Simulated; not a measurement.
# C₂H₆F₂Ge: single points with varied inputs

How do the results and run time of C₂H₆F₂Ge respond when the settings are drawn wide?

The runs use an electronic-structure code, Gaussian basis; the settings change from run to run.

**1. The geometry**

The geometry comes from an earlier relaxation with PBE0-D4 in a triple-zeta def2 set; it is a stationary point, not always the lowest conformer.

11 atoms, charge 0, spin multiplicity 1.

Atoms are counted from 1 here; the program's logs count them from 0.

Bond lengths: C1–Ge2 1.926 Å, C1–H6 1.090 Å, C1–H7 1.091 Å, C1–H8 1.091 Å, Ge2–C3 1.926 Å, Ge2–F4 1.737 Å, Ge2–F5 1.737 Å, C3–H9 1.091 Å, C3–H10 1.090 Å, C3–H11 1.091 Å. Angles: Ge2–C1–H6 109.0°, Ge2–C1–H7 110.2°, Ge2–C1–H8 110.2°, H6–C1–H7 109.1°, H6–C1–H8 109.1°, H7–C1–H8 109.2°, C1–Ge2–C3 121.3°, C1–Ge2–F4 107.6°, C1–Ge2–F5 107.6°, C3–Ge2–F4 107.6°, C3–Ge2–F5 107.6°, F4–Ge2–F5 103.7°, Ge2–C3–H9 110.2°, Ge2–C3–H10 109.0°, Ge2–C3–H11 110.2°, H9–C3–H10 109.1°, H9–C3–H11 109.2°, H10–C3–H11 109.1°.

Coordinates:

```
C    -1.5583    0.4650    0.5279
Ge    0.1558    0.4414   -0.3503
C     1.3885   -1.0169   -0.0972
F    -0.1246    0.6035   -2.0564
F     0.9832    1.9090    0.0707
H    -2.0882    1.3750    0.2461
H    -1.4274    0.4487    1.6105
H    -2.1488   -0.4004    0.2252
H     1.6601   -1.1023    0.9555
H     2.2874   -0.8267   -0.6836
H     0.9376   -1.9532   -0.4280
```

**2. CCSD(T)/def2-mTZVP**

Options: unrestricted orbitals, a grid of angular degree 47, relativity set to none, high accuracy.

in.yaml reads:

```yaml
crystal:
  periodic: [false, false, false]
  atoms:
    - {symbol: C, position_ang: [-1.558314, 0.465037, 0.527930]}
    - {symbol: Ge, position_ang: [0.155810, 0.441357, -0.350251]}
    - {symbol: C, position_ang: [1.388463, -1.016899, -0.097182]}
    - {symbol: F, position_ang: [-0.124615, 0.603496, -2.056386]}
    - {symbol: F, position_ang: [0.983222, 1.909020, 0.070675]}
    - {symbol: H, position_ang: [-2.088204, 1.374972, 0.246107]}
    - {symbol: H, position_ang: [-1.427396, 0.448689, 1.610484]}
    - {symbol: H, position_ang: [-2.148774, -0.400438, 0.225209]}
    - {symbol: H, position_ang: [1.660137, -1.102259, 0.955547]}
    - {symbol: H, position_ang: [2.287429, -0.826699, -0.683588]}
    - {symbol: H, position_ang: [0.937640, -1.953178, -0.428044]}
basis:
  gaussian: {orbitals: def2-mTZVP, final_grid: {core_spheres: 20, valence_spheres: 16, degree: 47}}
magnetization: {spin_polarized: true, initial_magnetization: 0}
hamiltonian: {xc: {name: HF}, pseudopotentials: {relativity: none}}
correlation: {method: ccsd_t}
accuracy: high
```

Launch:

```sh
$ dft run in.yaml --threads 4 --pin off --events-out ev --progress --plain --max-ram 10444MiB
```

Output, cut to the lines that bear on the results:

```text
Functional definition: HF
  name "HF"
  cite "Fock, Z. Phys. 61, 126 (1930) doi:10.1007/BF01340294"
  parent pbe
[...]
2640 factors; integrals over basis functions are off by at most 1.8e-8 eV
[...]
mean field -64046.90319952 eV, -2353.6802800321 hartree, gradient 1.0e-8 eV, S^2 0.000000; 0 other end points of the search recorded, 0 dependent functions left out
13 core orbitals not correlated: weight in the atoms' cores, before any rotation towards them, 1.000 or more for the frozen orbitals, at most 0.000 for the correlated occupied ones
reference -64046.90319952 eV, -2353.6802800321 hartree; 21, 21 occupied and 96, 96 virtual orbitals, 2640 factors
second order -23.83149032 eV of doubles, -0.00000000 eV of singles
cycle   1  -23.66337898 eV  change    1.7e-1 eV  update   1.2e-1
[...]
cycle  19  -24.47507633 eV  change   -1.5e-9 eV  update   2.2e-9
perturbative correction -0.72832109 eV, -0.0267653062 hartree
Total energy: -64072.10659693 eV, -2354.6064878035 hartree
```

Run time: 95 s. Hardware: 4 threads of Intel Xeon Platinum 8488C, shared host; peak memory 3.8 GiB.

⟨S²⟩ 0.000, T1 0.012.

**3. r2SCAN50/ANO-RCC-VTZP**

This run has atoms shaken by 0.15 Å, a grid of angular degree 11, D4 dispersion.

in.yaml reads:

```yaml
crystal:
  periodic: [false, false, false]
  atoms:
    - {symbol: C, position_ang: [-1.485961, 0.436335, 0.435792]}
    - {symbol: Ge, position_ang: [-0.047286, 0.503002, -0.327975]}
    - {symbol: C, position_ang: [1.336302, -0.965757, -0.240831]}
    - {symbol: F, position_ang: [0.059116, 0.557347, -1.902717]}
    - {symbol: F, position_ang: [1.117380, 1.801332, 0.088019]}
    - {symbol: H, position_ang: [-2.134240, 1.113981, 0.227809]}
    - {symbol: H, position_ang: [-1.575168, 0.400860, 1.521587]}
    - {symbol: H, position_ang: [-2.180593, -0.373132, 0.416566]}
    - {symbol: H, position_ang: [1.702035, -1.190504, 0.842296]}
    - {symbol: H, position_ang: [2.535323, -0.972662, -0.672806]}
    - {symbol: H, position_ang: [0.694968, -2.192287, -0.215740]}
basis:
  gaussian: {orbitals: ANO-RCC-VTZP, final_grid: {core_spheres: 5, valence_spheres: 4, degree: 11}}
hamiltonian: {xc: {name: r2SCAN50}, dispersion: d4}
```

Same command.

Output, cut to the lines that bear on the results:

```text
Functional definition: r2SCAN50
  name "r2SCAN50"
  cite "Bursch, Neugebauer, Ehlert & Grimme, J. Chem. Phys. 156, 134105 (2022) doi:10.1063/5.0086040"
  cite "Furness, Kaplan, Ning, Perdew & Sun, J. Phys. Chem. Lett. 11, 8208 (2020) doi:10.1021/acs.jpclett.0c02405"
  cite "Furness, Kaplan, Ning, Perdew & Sun, J. Phys. Chem. Lett. 11, 9248 (2020) doi:10.1021/acs.jpclett.0c03077"
  parent r2scan
[...]
1932 factors; their error is unknown
[...]
mean field -64716.79055152 eV, -2378.2981861521 hartree, gradient 1.6e-5 eV, S^2 0.000000; 0 other end points of the search recorded, 0 dependent functions left out
reference -64716.79056837 eV, -2378.2981867715 hartree; 34, 34 occupied and 213, 213 virtual orbitals, 1932 factors
Total energy: -64716.85842426 eV, -2378.3006804294 hartree
Relativity: scalar
```

It took 4.5 s on 4 threads of Intel Xeon Platinum 8488C, shared host; peak memory 0.75 GiB.

**4. HSE06/def2-TZVP**

Options: charge +1, multiplicity 2, a point charge of 1.00 e beside it, D3(BJ) with three-body dispersion, high accuracy.

in.yaml reads:

```yaml
crystal:
  periodic: [false, false, false]
  atoms:
    - {symbol: C, position_ang: [-1.558314, 0.465037, 0.527930]}
    - {symbol: Ge, position_ang: [0.155810, 0.441357, -0.350251]}
    - {symbol: C, position_ang: [1.388463, -1.016899, -0.097182]}
    - {symbol: F, position_ang: [-0.124615, 0.603496, -2.056386]}
    - {symbol: F, position_ang: [0.983222, 1.909020, 0.070675]}
    - {symbol: H, position_ang: [-2.088204, 1.374972, 0.246107]}
    - {symbol: H, position_ang: [-1.427396, 0.448689, 1.610484]}
    - {symbol: H, position_ang: [-2.148774, -0.400438, 0.225209]}
    - {symbol: H, position_ang: [1.660137, -1.102259, 0.955547]}
    - {symbol: H, position_ang: [2.287429, -0.826699, -0.683588]}
    - {symbol: H, position_ang: [0.937640, -1.953178, -0.428044]}
basis:
  gaussian: {orbitals: def2-TZVP, point_charges: [{charge: 1.00, position_ang: [7.044, 0.470, -0.056]}]}
total_charge: 1
magnetization: {spin_polarized: true, initial_magnetization: 1}
hamiltonian: {xc: {name: HSE06}, dispersion: d3bjatm}
accuracy: high
output: {forces: true}
```

The command is unchanged.

Output:

```text
Functional definition: HSE06
  name "HSE06"
  cite "Heyd, Scuseria & Ernzerhof, J. Chem. Phys. 118, 8207 (2003) doi:10.1063/1.1564060"
  cite "Krukau, Vydrov, Izmaylov & Scuseria, J. Chem. Phys. 125, 224106 (2006) doi:10.1063/1.2404663"
  cite "Heyd & Scuseria, J. Chem. Phys. 120, 7274 (2004) doi:10.1063/1.1668634"
  cite "Ernzerhof & Perdew, J. Chem. Phys. 109, 3313 (1998) doi:10.1063/1.476928"
  cite "Perdew, Burke & Ernzerhof, Phys. Rev. Lett. 77, 3865 (1996) doi:10.1103/PhysRevLett.77.3865"
  parent pbe
  parameter a = 0.25
  parameter omega = 0.11/bohr
  # The whole range is PBE's own exchange, as in plane waves. The composition of these papers is wPBEh.
  exchange = pbe_x - a*pbe_x_sr(omega) + a*exact_x_sr(omega)
  correlation = pbe_c
3713 factors; integrals over basis functions are off by at most 2.7e-8 eV
104 factors; integrals over basis functions are off by at most 1.9e-9 eV
mean field evaluation 1: about -64086.1860 eV, gradient 6.9e1 eV
mean field evaluation 2: about -64059.8631 eV, gradient 1.2e2 eV
mean field evaluation 4: about -64101.6158 eV, gradient 4.7e0 eV
mean field evaluation 8: about -64101.7475 eV, gradient 4.1e-1 eV
mean field evaluation 16: about -64101.7483 eV, gradient 3.1e-4 eV
mean field -64101.74826725 eV, -2355.6957990958 hartree, gradient 5.1e-8 eV, S^2 0.758639; 0 other end points of the search recorded, 0 dependent functions left out
the calculation of the forces begins
reference -64101.74827100 eV, -2355.6957992338 hartree; 34, 33 occupied and 174, 175 virtual orbitals, 3713 factors
Total energy: -64101.87940850 eV, -2355.7006184480 hartree
Atom 0 at    -1.558314     0.465037     0.527930 Å, force    -2.447412    -0.481956     1.566939 eV/Å
Atom 1 at     0.155810     0.441357    -0.350251 Å, force     0.941219     2.459216    -2.230588 eV/Å
Atom 2 at     1.388463    -1.016899    -0.097182 Å, force     1.053652    -1.977524     0.720591 eV/Å
Atom 3 at    -0.124615     0.603496    -2.056386 Å, force     0.113268    -0.239879     1.160775 eV/Å
Atom 4 at     0.983222     1.909020     0.070675 Å, force    -0.458746    -0.956774    -0.086333 eV/Å
Atom 5 at    -2.088204     1.374972     0.246107 Å, force     0.533169     0.453088    -0.562763 eV/Å
Atom 6 at    -1.427396     0.448689     1.610484 Å, force     0.563397    -0.045078     0.068387 eV/Å
Atom 7 at    -2.148774    -0.400438     0.225209 Å, force     0.347986    -0.295081    -0.344440 eV/Å
Atom 8 at     1.660137    -1.102259     0.955547 Å, force    -0.300786     0.274298     0.173120 eV/Å
Atom 9 at     2.287429    -0.826699    -0.683588 Å, force    -0.242826     0.620848    -0.355053 eV/Å
Atom 10 at     0.937640    -1.953178    -0.428044 Å, force    -0.389070     0.125115    -0.108298 eV/Å
Dipole moment:    -0.524576    -0.867433     0.717886 e Å
```

Run time: 15 s. Hardware: 4 threads of Intel Xeon Platinum 8488C, shared host; peak memory 1.6 GiB.

Largest force 3.451 eV/Å, ⟨S²⟩ 0.759.

**5. PBE0/STO-3G**

Options: unrestricted orbitals, atoms shaken by 0.15 Å, D3(BJ) with three-body dispersion.

in.yaml reads:

```yaml
crystal:
  periodic: [false, false, false]
  atoms:
    - {symbol: C, position_ang: [-1.609484, 0.425704, 0.600515]}
    - {symbol: Ge, position_ang: [0.067777, 0.407233, -0.218514]}
    - {symbol: C, position_ang: [1.590824, -1.047213, 0.154841]}
    - {symbol: F, position_ang: [-0.012493, 0.780950, -2.066779]}
    - {symbol: F, position_ang: [1.129463, 1.766279, 0.002984]}
    - {symbol: H, position_ang: [-1.930786, 1.302363, 0.381375]}
    - {symbol: H, position_ang: [-1.432077, 0.377126, 1.488291]}
    - {symbol: H, position_ang: [-2.429037, -0.566240, 0.008221]}
    - {symbol: H, position_ang: [1.741003, -1.013526, 0.974016]}
    - {symbol: H, position_ang: [2.174528, -0.678839, -0.764637]}
    - {symbol: H, position_ang: [1.048771, -2.062307, -0.338109]}
basis:
  gaussian: {orbitals: STO-3G}
magnetization: {spin_polarized: true, initial_magnetization: 0}
hamiltonian: {xc: {name: PBE0}, dispersion: d3bjatm}
output: {forces: true}
```

The command is unchanged.

Output, cut to the lines that bear on the results:

```text
Functional definition: PBE0
  name "PBE0"
  cite "Adamo & Barone, J. Chem. Phys. 110, 6158 (1999) doi:10.1063/1.478522"
  cite "Perdew, Burke & Ernzerhof, Phys. Rev. Lett. 77, 3865 (1996) doi:10.1103/PhysRevLett.77.3865"
  parent pbe
[...]
551 factors; integrals over basis functions are off by at most 3.1e-5 eV
[...]
mean field -63348.99652182 eV, -2328.0326826846 hartree, gradient 5.2e-6 eV, S^2 0.000000; 0 other end points of the search recorded, 0 dependent functions left out
[...]
reference -63348.99653844 eV, -2328.0326832954 hartree; 34, 34 occupied and 10, 10 virtual orbitals, 551 factors
Total energy: -63349.16946729 eV, -2328.0390383137 hartree
Atom 0 at    -1.609484     0.425704     0.600515 Å, force    -0.558655    -9.487853   -14.466972 eV/Å
Atom 1 at     0.067777     0.407233    -0.218514 Å, force     2.621838    -0.054814    -2.567212 eV/Å
Atom 2 at     1.590824    -1.047213     0.154841 Å, force   -10.167006    -1.580165   -28.827663 eV/Å
Atom 3 at    -0.012493     0.780950    -2.066779 Å, force    -0.187066    -1.169285     3.118668 eV/Å
Atom 4 at     1.129463     1.766279     0.002984 Å, force    -1.068276    -0.455741     0.419093 eV/Å
Atom 5 at    -1.930786     1.302363     0.381375 Å, force    -3.757992     7.054080    -1.757079 eV/Å
Atom 6 at    -1.432077     0.377126     1.488291 Å, force     1.348623    -1.608715    13.024895 eV/Å
Atom 7 at    -2.429037    -0.566240     0.008221 Å, force     3.501524     4.457886     3.162068 eV/Å
Atom 8 at     1.741003    -1.013526     0.974016 Å, force     5.509846     0.511962    22.250856 eV/Å
Atom 9 at     2.174528    -0.678839    -0.764637 Å, force     0.526865    -0.810306     2.941774 eV/Å
Atom 10 at     1.048771    -2.062307    -0.338109 Å, force     2.230299     3.142951     2.701571 eV/Å
Dipole moment:    -0.269609    -0.192491     0.212958 e Å
```

Wall time 0.8 s (4 threads of Intel Xeon Platinum 8488C, shared host).

Largest force 30.609 eV/Å, dipole 1.89 D, ⟨S²⟩ 0.000.

**6. r2SCAN0/aug-cc-pVDZ**

in.yaml reads:

```yaml
crystal:
  periodic: [false, false, false]
  atoms:
    - {symbol: C, position_ang: [-1.558314, 0.465037, 0.527930]}
    - {symbol: Ge, position_ang: [0.155810, 0.441357, -0.350251]}
    - {symbol: C, position_ang: [1.388463, -1.016899, -0.097182]}
    - {symbol: F, position_ang: [-0.124615, 0.603496, -2.056386]}
    - {symbol: F, position_ang: [0.983222, 1.909020, 0.070675]}
    - {symbol: H, position_ang: [-2.088204, 1.374972, 0.246107]}
    - {symbol: H, position_ang: [-1.427396, 0.448689, 1.610484]}
    - {symbol: H, position_ang: [-2.148774, -0.400438, 0.225209]}
    - {symbol: H, position_ang: [1.660137, -1.102259, 0.955547]}
    - {symbol: H, position_ang: [2.287429, -0.826699, -0.683588]}
    - {symbol: H, position_ang: [0.937640, -1.953178, -0.428044]}
basis:
  gaussian: {orbitals: aug-cc-pVDZ}
hamiltonian: {xc: {name: r2SCAN0}}
output: {forces: true}
```

The command is unchanged.

Output, cut to the lines that bear on the results:

```text
Functional definition: r2SCAN0
  name "r2SCAN0"
  cite "Bursch, Neugebauer, Ehlert & Grimme, J. Chem. Phys. 156, 134105 (2022) doi:10.1063/5.0086040"
  cite "Furness, Kaplan, Ning, Perdew & Sun, J. Phys. Chem. Lett. 11, 8208 (2020) doi:10.1021/acs.jpclett.0c02405"
  cite "Furness, Kaplan, Ning, Perdew & Sun, J. Phys. Chem. Lett. 11, 9248 (2020) doi:10.1021/acs.jpclett.0c03077"
  parent r2scan
[...]
1806 factors; integrals over basis functions are off by at most 1.2e-3 eV
[...]
mean field -64121.64073559 eV, -2356.4268338238 hartree, gradient 1.0e-5 eV, S^2 0.000000; 0 other end points of the search recorded, 0 dependent functions left out
[...]
reference -64121.64075307 eV, -2356.4268344663 hartree; 34, 34 occupied and 148, 148 virtual orbitals, 1806 factors
Total energy: -64121.64075307 eV, -2356.4268344663 hartree
[...]
Atom 1 at     0.155810     0.441357    -0.350251 Å, force    -0.120456    -0.358911     0.283011 eV/Å
Atom 2 at     1.388463    -1.016899    -0.097182 Å, force    -0.128666     0.187393    -0.048008 eV/Å
Atom 3 at    -0.124615     0.603496    -2.056386 Å, force    -0.019639     0.034595    -0.174559 eV/Å
Atom 4 at     0.983222     1.909020     0.070675 Å, force     0.083748     0.156411     0.023907 eV/Å
Atom 5 at    -2.088204     1.374972     0.246107 Å, force    -0.034920     0.066828    -0.022803 eV/Å
Atom 6 at    -1.427396     0.448689     1.610484 Å, force     0.013895    -0.001003     0.074142 eV/Å
Atom 7 at    -2.148774    -0.400438     0.225209 Å, force    -0.037166    -0.061155    -0.023901 eV/Å
Atom 8 at     1.660137    -1.102259     0.955547 Å, force     0.015971    -0.001989     0.073687 eV/Å
Atom 9 at     2.287429    -0.826699    -0.683588 Å, force     0.063223     0.017446    -0.043672 eV/Å
Atom 10 at     0.937640    -1.953178    -0.428044 Å, force    -0.035108    -0.062206    -0.024297 eV/Å
Dipole moment:    -0.189483    -0.564587     0.445216 e Å
```

It took 4.9 s on 4 threads of Intel Xeon Platinum 8488C, shared host; peak memory 0.66 GiB.

Largest force 0.473 eV/Å, dipole 3.57 D.

**7. HSE06/def2-TZVPP**

This run has D3(BJ) with three-body dispersion.

Changes to in.yaml since step 6:

```diff
@@ -15,4 +15,4 @@
 basis:
-  gaussian: {orbitals: aug-cc-pVDZ}
-hamiltonian: {xc: {name: r2SCAN0}}
+  gaussian: {orbitals: def2-TZVPP}
+hamiltonian: {xc: {name: HSE06}, dispersion: d3bjatm}
 output: {forces: true}
```

The command is unchanged.

Output, cut to the lines that bear on the results:

```text
Functional definition: HSE06
  name "HSE06"
  cite "Heyd, Scuseria & Ernzerhof, J. Chem. Phys. 118, 8207 (2003) doi:10.1063/1.1564060"
  cite "Krukau, Vydrov, Izmaylov & Scuseria, J. Chem. Phys. 125, 224106 (2006) doi:10.1063/1.2404663"
  cite "Heyd & Scuseria, J. Chem. Phys. 120, 7274 (2004) doi:10.1063/1.1668634"
  cite "Ernzerhof & Perdew, J. Chem. Phys. 109, 3313 (1998) doi:10.1063/1.476928"
  cite "Perdew, Burke & Ernzerhof, Phys. Rev. Lett. 77, 3865 (1996) doi:10.1103/PhysRevLett.77.3865"
  parent pbe
[...]
  # The whole range is PBE's own exchange, as in plane waves. The composition of these papers is wPBEh.
[...]
1427 factors; their error is unknown
114 factors; integrals over basis functions are off by at most 4.3e-7 eV
[...]
Atom 1 at     0.155810     0.441357    -0.350251 Å, force     0.000089     0.000258    -0.000215 eV/Å
Atom 2 at     1.388463    -1.016899    -0.097182 Å, force     0.016622    -0.020928     0.004222 eV/Å
Atom 3 at    -0.124615     0.603496    -2.056386 Å, force    -0.000376     0.001832    -0.006137 eV/Å
Atom 4 at     0.983222     1.909020     0.070675 Å, force     0.002913     0.005711     0.000164 eV/Å
Atom 5 at    -2.088204     1.374972     0.246107 Å, force     0.010769    -0.017361     0.005024 eV/Å
Atom 6 at    -1.427396     0.448689     1.610484 Å, force    -0.003176    -0.000567    -0.020879 eV/Å
Atom 7 at    -2.148774    -0.400438     0.225209 Å, force     0.011293     0.016440     0.006946 eV/Å
Atom 8 at     1.660137    -1.102259     0.955547 Å, force    -0.005616     0.000561    -0.020381 eV/Å
Atom 9 at     2.287429    -0.826699    -0.683588 Å, force    -0.017587    -0.003040     0.011100 eV/Å
Atom 10 at     0.937640    -1.953178    -0.428044 Å, force     0.008927     0.017663     0.007357 eV/Å
Dipole moment:    -0.181535    -0.540903     0.426540 e Å
```

Run time: 3.9 s. Hardware: 4 threads of Intel Xeon Platinum 8488C, shared host; peak memory 0.83 GiB.

Largest force 0.027 eV/Å, dipole 3.42 D.

**8. wPBEh/6-31G**

Set apart from the defaults: charge +1, multiplicity 2, coordinates scaled by 1.12.

in.yaml reads:

```yaml
crystal:
  periodic: [false, false, false]
  atoms:
    - {symbol: C, position_ang: [-1.745311, 0.520842, 0.591281]}
    - {symbol: Ge, position_ang: [0.174508, 0.494320, -0.392282]}
    - {symbol: C, position_ang: [1.555078, -1.138926, -0.108843]}
    - {symbol: F, position_ang: [-0.139569, 0.675916, -2.303153]}
    - {symbol: F, position_ang: [1.101209, 2.138102, 0.079156]}
    - {symbol: H, position_ang: [-2.338788, 1.539969, 0.275640]}
    - {symbol: H, position_ang: [-1.598683, 0.502532, 1.803742]}
    - {symbol: H, position_ang: [-2.406626, -0.448491, 0.252234]}
    - {symbol: H, position_ang: [1.859354, -1.234530, 1.070213]}
    - {symbol: H, position_ang: [2.561921, -0.925903, -0.765619]}
    - {symbol: H, position_ang: [1.050157, -2.187559, -0.479410]}
basis:
  gaussian: {orbitals: 6-31G}
total_charge: 1
magnetization: {spin_polarized: true, initial_magnetization: 1}
hamiltonian: {xc: {name: wPBEh}}
output: {forces: true}
```

Launched as before.

Output, cut to the lines that bear on the results:

```text
Functional definition: wPBEh
  name "wPBEh"
  cite "Heyd, Scuseria & Ernzerhof, J. Chem. Phys. 118, 8207 (2003) doi:10.1063/1.1564060"
  cite "Krukau, Vydrov, Izmaylov & Scuseria, J. Chem. Phys. 125, 224106 (2006) doi:10.1063/1.2404663"
  cite "Heyd & Scuseria, J. Chem. Phys. 120, 7274 (2004) doi:10.1063/1.1668634"
  cite "Ernzerhof & Perdew, J. Chem. Phys. 109, 3313 (1998) doi:10.1063/1.476928"
  cite "Perdew, Burke & Ernzerhof, Phys. Rev. Lett. 77, 3865 (1996) doi:10.1103/PhysRevLett.77.3865"
  parent pbe
[...]
852 factors; integrals over basis functions are off by at most 2.6e-4 eV
123 factors; integrals over basis functions are off by at most 2.6e-7 eV
[...]
mean field -64088.01039247 eV, -2355.1909415096 hartree, gradient 3.8e-5 eV, S^2 0.762654; 4 other end points of the search recorded, 0 dependent functions left out
[...]
Atom 1 at     0.174508     0.494320    -0.392282 Å, force     0.910433     2.712709    -2.139180 eV/Å
Atom 2 at     1.555078    -1.138926    -0.108843 Å, force     1.980010    -2.659031     0.601054 eV/Å
Atom 3 at    -0.139569     0.675916    -2.303153 Å, force     0.557330    -0.389378     3.550038 eV/Å
Atom 4 at     1.101209     2.138102     0.079156 Å, force    -1.718995    -3.071919    -0.820577 eV/Å
Atom 5 at    -2.338788     1.539969     0.275640 Å, force     1.973018    -2.327847     0.399458 eV/Å
Atom 6 at    -1.598683     0.502532     1.803742 Å, force     0.150319     0.034604    -3.126788 eV/Å
Atom 7 at    -2.406626    -0.448491     0.252234 Å, force     2.064766     2.288000     0.549538 eV/Å
Atom 8 at     1.859354    -1.234530     1.070213 Å, force    -1.080102     0.648650    -2.865789 eV/Å
Atom 9 at     2.561921    -0.925903    -0.765619 Å, force    -2.738909     0.044706     1.402742 eV/Å
Atom 10 at     1.050157    -2.187559    -0.479410 Å, force     0.837436     2.906850     0.805985 eV/Å
Dipole moment:    -0.371084    -1.105678     0.871904 e Å
```

Wall time 2.7 s (4 threads of Intel Xeon Platinum 8488C, shared host).

Largest force 3.615 eV/Å, ⟨S²⟩ 0.763.

(Continued in part 2 of 2.)
